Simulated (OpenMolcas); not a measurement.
# Fe⁴⁺ among point charges: CASSCF and CASPT2 levels and susceptibility, part 2 of 2

How does a field of 6 point charges split the states of Fe⁴⁺, and what χT follows?

OpenMolcas 26.06; ANO-RCC-VDZP, DKH2, active space 4 electrons in 5 orbitals (3d), orbitals: per spin and parity. Surroundings: 6 point charges of -2 e arranged as a tetragonal octahedron (D4h), 2.13 Å from the ion, with the axial distance 2.556 Å. Earlier steps stand in the parts before.

### Step 7. CASPT2: IPEA 0.25, imaginary shift 0.1 (closed shells correlated: 3s 3p)

File a.inp:

```
>>> COPY JOB001 $Project.JobIph
&CASPT2
Multistate=5 1 2 3 4 5
NoMult
Frozen=2 3
IPEA=0.25
Imaginary=0.1
MaxIter=60
WThr=0.0 0.3 0.05
PrWF=0.5
NoMix
>>> COPY JOB002 $Project.JobIph
&CASPT2
Multistate=45 1 2 3 4 5 6 7 8 9 10 11 12 13 14 15 16 17 18 19 20 21 22
23 24 25 26 27 28 29 30 31 32 33 34 35 36 37 38 39 40 41 42 43 44 45
NoMult
Frozen=2 3
IPEA=0.25
Imaginary=0.1
MaxIter=60
WThr=0.0 0.3 0.05
PrWF=0.5
NoMix
>>> COPY JOB003 $Project.JobIph
&CASPT2
Multistate=50 1 2 3 4 5 6 7 8 9 10 11 12 13 14 15 16 17 18 19 20 21 22
23 24 25 26 27 28 29 30 31 32 33 34 35 36 37 38 39 40 41 42 43 44 45 46
47 48 49 50
NoMult
Frozen=2 3
IPEA=0.25
Imaginary=0.1
MaxIter=60
WThr=0.0 0.3 0.05
PrWF=0.5
NoMix
```

Log:

```text
Orbital specifications:
      -----------------------

      Symmetry species                           1   2
                                                ag  au
      Frozen orbitals                            2   3
      Inactive orbitals                          1   3
      Active orbitals                            5   0
      Secondary orbitals                         7  13
      Deleted orbitals                           0   0
      Number of basis functions                 15  19
Type of calculation                        SS-CASPT2
      Fock operator                              state-specific
      IPEA shift                                 0.25
      Real shift                                 0.00
      Imaginary shift                            0.10
      The input orbitals will be transformed to quasi-canonical
Reference energy:       -1278.7730854140
      E2 (Non-variational):      -0.2298004341
      Shift correction:          -0.0000476610
      E2 (Variational):          -0.2298480951
      Total energy:           -1279.0029335091
      Residual norm:              0.0000002512
      Reference weight:           0.96929
      Contributions to the CASPT2 correlation energy
      Active & Virtual Only:         -0.0248309929
      One Inactive Excited:          -0.1141531708
      Two Inactive Excited:          -0.0908162704
Reference energy:       -1278.7660914112
      E2 (Non-variational):      -0.2293225413
      Shift correction:          -0.0000469990
      E2 (Variational):          -0.2293695403
      Total energy:           -1278.9954609515
      Residual norm:              0.0000002567
      Reference weight:           0.96946
      Contributions to the CASPT2 correlation energy
      Active & Virtual Only:         -0.0245798650
      One Inactive Excited:          -0.1139670473
      Two Inactive Excited:          -0.0907756289
::    CASPT2 Root  1     Total energy:  -1279.00293351
::    CASPT2 Root  2     Total energy:  -1278.99546095
::    CASPT2 Root  3     Total energy:  -1278.98716810
::    CASPT2 Root  4     Total energy:  -1278.98591628
::    CASPT2 Root  5     Total energy:  -1278.98591628
Orbital specifications:
      -----------------------

      Symmetry species                           1   2
                                                ag  au
      Frozen orbitals                            2   3
      Inactive orbitals                          1   3
      Active orbitals                            5   0
      Secondary orbitals                         7  13
      Deleted orbitals                           0   0
      Number of basis functions                 15  19
Type of calculation                        SS-CASPT2
      Fock operator                              state-specific
      IPEA shift                                 0.25
      Real shift                                 0.00
      Imaginary shift                            0.10
      The input orbitals will be transformed to quasi-canonical
Reference energy:       -1278.6471783747
      E2 (Non-variational):      -0.2314746385
      Shift correction:          -0.0000508330
      E2 (Variational):          -0.2315254715
      Total energy:           -1278.8787038462
      Residual norm:              0.0000001147
      Reference weight:           0.96874
      Contributions to the CASPT2 correlation energy
      Active & Virtual Only:         -0.0236993059
      One Inactive Excited:          -0.1220234255
      Two Inactive Excited:          -0.0857519071
Reference energy:       -1278.6471783747
      E2 (Non-variational):      -0.2314746370
      Shift correction:          -0.0000508330
      E2 (Variational):          -0.2315254700
      Total energy:           -1278.8787038447
      Residual norm:              0.0000001147
      Reference weight:           0.96874
      Contributions to the CASPT2 correlation energy
      Active & Virtual Only:         -0.0236993038
      One Inactive Excited:          -0.1220234261
      Two Inactive Excited:          -0.0857519071
::    CASPT2 Root  1     Total energy:  -1278.87870385
::    CASPT2 Root  2     Total energy:  -1278.87870384
::    CASPT2 Root  3     Total energy:  -1278.87868802
::    CASPT2 Root  4     Total energy:  -1278.87770157
::    CASPT2 Root  5     Total energy:  -1278.87492276
::    CASPT2 Root  6     Total energy:  -1278.87289998
::    CASPT2 Root  7     Total energy:  -1278.87289997
::    CASPT2 Root  8     Total energy:  -1278.87246059
::    CASPT2 Root  9     Total energy:  -1278.87193516
::    CASPT2 Root 10     Total energy:  -1278.86826169
::    CASPT2 Root 11     Total energy:  -1278.86826169
::    CASPT2 Root 12     Total energy:  -1278.87225752
::    CASPT2 Root 13     Total energy:  -1278.87225753
::    CASPT2 Root 14     Total energy:  -1278.87376923
::    CASPT2 Root 15     Total energy:  -1278.86780014
::    CASPT2 Root 16     Total energy:  -1278.86696961
::    CASPT2 Root 17     Total energy:  -1278.86600415
::    CASPT2 Root 18     Total energy:  -1278.86600415
::    CASPT2 Root 19     Total energy:  -1278.85973982
::    CASPT2 Root 20     Total energy:  -1278.85890754
::    CASPT2 Root 21     Total energy:  -1278.85890754
::    CASPT2 Root 22     Total energy:  -1278.85292772
::    CASPT2 Root 23     Total energy:  -1278.85095224
::    CASPT2 Root 24     Total energy:  -1278.85095224
::    CASPT2 Root 25     Total energy:  -1278.84984779
::    CASPT2 Root 26     Total energy:  -1278.84784686
::    CASPT2 Root 27     Total energy:  -1278.84911820
::    CASPT2 Root 28     Total energy:  -1278.84386224
::    CASPT2 Root 29     Total energy:  -1278.84323761
::    CASPT2 Root 30     Total energy:  -1278.84323762
Orbital specifications:
      -----------------------

      Symmetry species                           1   2
                                                ag  au
      Frozen orbitals                            2   3
      Inactive orbitals                          1   3
      Active orbitals                            5   0
      Secondary orbitals                         7  13
      Deleted orbitals                           0   0
      Number of basis functions                 15  19
Type of calculation                        SS-CASPT2
      Fock operator                              state-specific
      IPEA shift                                 0.25
      Real shift                                 0.00
      Imaginary shift                            0.10
      The input orbitals will be transformed to quasi-canonical
Reference energy:       -1278.5893710300
      E2 (Non-variational):      -0.2318924916
      Shift correction:          -0.0000503942
      E2 (Variational):          -0.2319428858
      Total energy:           -1278.8213139158
      Residual norm:              0.0000000781
      Reference weight:           0.96876
      Contributions to the CASPT2 correlation energy
      Active & Virtual Only:         -0.0220352057
      One Inactive Excited:          -0.1281802940
      Two Inactive Excited:          -0.0816769919
Reference energy:       -1278.5889633706
      E2 (Non-variational):      -0.2324653056
      Shift correction:          -0.0000503166
      E2 (Variational):          -0.2325156222
      Total energy:           -1278.8214789928
      Residual norm:              0.0000000748
      Reference weight:           0.96867
      Contributions to the CASPT2 correlation energy
      Active & Virtual Only:         -0.0221941147
      One Inactive Excited:          -0.1282103794
      Two Inactive Excited:          -0.0820608115
::    CASPT2 Root  1     Total energy:  -1278.82131392
::    CASPT2 Root  2     Total energy:  -1278.82147899
::    CASPT2 Root  3     Total energy:  -1278.82147899
::    CASPT2 Root  4     Total energy:  -1278.82104314
::    CASPT2 Root  5     Total energy:  -1278.81399085
::    CASPT2 Root  6     Total energy:  -1278.81645186
::    CASPT2 Root  7     Total energy:  -1278.81645186
::    CASPT2 Root  8     Total energy:  -1278.81771159
::    CASPT2 Root  9     Total energy:  -1278.81624654
::    CASPT2 Root 10     Total energy:  -1278.81465315
::    CASPT2 Root 11     Total energy:  -1278.80841625
::    CASPT2 Root 12     Total energy:  -1278.81370649
::    CASPT2 Root 13     Total energy:  -1278.81370650
::    CASPT2 Root 14     Total energy:  -1278.81438535
::    CASPT2 Root 15     Total energy:  -1278.81438535
::    CASPT2 Root 16     Total energy:  -1278.81481985
::    CASPT2 Root 17     Total energy:  -1278.81480612
::    CASPT2 Root 18     Total energy:  -1278.80642574
::    CASPT2 Root 19     Total energy:  -1278.81156961
::    CASPT2 Root 20     Total energy:  -1278.80754149
::    CASPT2 Root 21     Total energy:  -1278.80754150
::    CASPT2 Root 22     Total energy:  -1278.80604124
::    CASPT2 Root 23     Total energy:  -1278.80148811
::    CASPT2 Root 24     Total energy:  -1278.77880002
::    CASPT2 Root 25     Total energy:  -1278.77290339
::    CASPT2 Root 26     Total energy:  -1278.76907113
::    CASPT2 Root 27     Total energy:  -1278.76907114
::    CASPT2 Root 28     Total energy:  -1278.76619622
::    CASPT2 Root 29     Total energy:  -1278.74645681
::    CASPT2 Root 30     Total energy:  -1278.74343435
```

Time for this run: 3.6 s (1 thread, shared host).

SS-CASPT2: lowest energy less the reference's lowest, -0.2298 hartree; reference weights 0.958 to 0.969.

Spin-free states, with their symmetry labels:

```tsv
state	degeneracy	E (cm-1)	free-ion L (%)
5B1	1	0	D (100)
5B2	1	1640	D (100)
5A1	1	3460	D (100)
5E	2	3735	D (100)
3E	2	27265	H (92)
3B1	1	27269	H (94)
3A2	1	27485	H (92)
3A1	1	28095	H (95)
3A2	1	28348	P (89)
3E	2	28539	H (95)
3B2	1	28635	H (98)
3E	2	28680	P (54)
3A2	1	28751	H (95)
3E	2	29557	H (89)
3B1	1	29658	F (96)
3B2	1	29841	F (93)
3E	2	30053	F (91)
3A2	1	31427	F (85)
3E	2	31610	F (60)
3A1	1	32922	G (95)
3E	2	33356	G (93)
3B1	1	33598	G (94)
3A1	1	33759	G (98)
3A2	1	34038	G (82)
```

With spin-orbit coupling:

| E (cm-1) | Degeneracy | Label | 2S+1 | g |
| --- | --- | --- | --- | --- |
| 0 | 1 | A1 | 5 |  |
| 1 | 1 | A2 | 5 |  |
| 130 | 2 | E | 5 | 0.00 0.00 2.67 |
| 170 | 1 | B1 | 5 |  |
| 1790 | 1 | B2 | 5 |  |
| 1840 | 2 | E | 5 | 0.00 0.00 5.31 |
| 1990 | 1 | A1 | 5 |  |
| 1990 | 1 | A2 | 5 |  |
| 3140 | 1 | A1 | 5 |  |
| 3180 | 2 | E | 5 | 0.00 0.00 4.27 |
| 3480 | 1 | B1 | 5 |  |
| 3490 | 1 | B2 | 5 |  |
| 3780 | 2 | E | 5 | 0.00 0.00 4.56 |
| 3830 | 1 | A2 | 5 |  |
| 4230 | 2 | E | 5 | 0.00 0.00 9.92 |
| 4270 | 1 | B1 | 5 |  |
| 4290 | 1 | B2 | 5 |  |
| 4310 | 2 | E | 5 | 0.00 0.00 3.07 |
| 4320 | 1 | A1 | 5 |  |
| 27130 | 1 | B2 | 3 |  |
| 27140 | 1 | A1 | 3 |  |
| 27200 | 2 | E | 3 | 0.00 0.00 1.89 |
| 27310 | 1 | B1 | 3 |  |
| 27450 | 1 | A2 | 3 |  |

Powder χT (cm³ K/mol): 1.00 at 2 K, 1.06 at 5 K, 1.12 at 10 K, 1.23 at 20 K, 1.53 at 50 K, 1.88 at 100 K, 2.06 at 150 K, 2.17 at 200 K, 2.24 at 250 K, 2.30 at 300 K.

### Step 8. The methods side by side

A. CASSCF
B. SS-CASPT2, IPEA 0.25, imaginary shift 0.1 (closed shells correlated: 3s 3p)

```tsv
method	ground state	first state of that spin (cm-1)	first gap with spin-orbit (cm-1)	χT at 300 K
A	5B1	5B2 1535	1.0	2.26
B	5B1	5B2 1640	1.0	2.30
```

### Step 9. What came out

This closing draws on all 2 parts.

```
                                            quantity                                                                        value
                                              method  SS-CASPT2, IPEA 0.25, imaginary shift 0.1 (closed shells correlated: 3s 3p)
                              spin-free ground state                                              5B1, 1-fold in its orbital part
first state of the same spin within the active space                                                             5B2 at 1640 cm⁻¹
                                        lowest level                                                                    1-fold A1
                                          next level                                                                     1.0 cm⁻¹
                                         χT at 300 K                                                               2.30 cm³ K/mol
                           effective moment at 300 K                                                                      4.29 μB
```

Cost by method:

```tsv
method	time of its own steps	time with the reference
A. CASSCF	19 s	19 s
B. SS-CASPT2, IPEA 0.25, imaginary shift 0.1, +3s 3p	3.6 s	22 s
```

Times are of one thread on a shared host.

What this shows: The spin-free ground state (5B1) comes to 100 % from free-ion D terms and keeps the highest spin of the shell. χT at 300 K is 2.30, against 3.01 cm³ K/mol for the spin alone, so spin-orbit coupling lowers it. An active space of the d shell alone favours high spin; real ions in strong fields can be low spin. The field of point charges can differ much from that of real complexes. With metal d orbitals alone active, the gaps between spin states are rough; where two lie within a few thousand cm-1, their order is open. Point charges carry no covalency, so the field is a model and not that of real ligands.

Run times: of two timed runs behind this, the shorter needed 3.6 s of wall time and the longer 19 s, on one thread (processor not recorded).
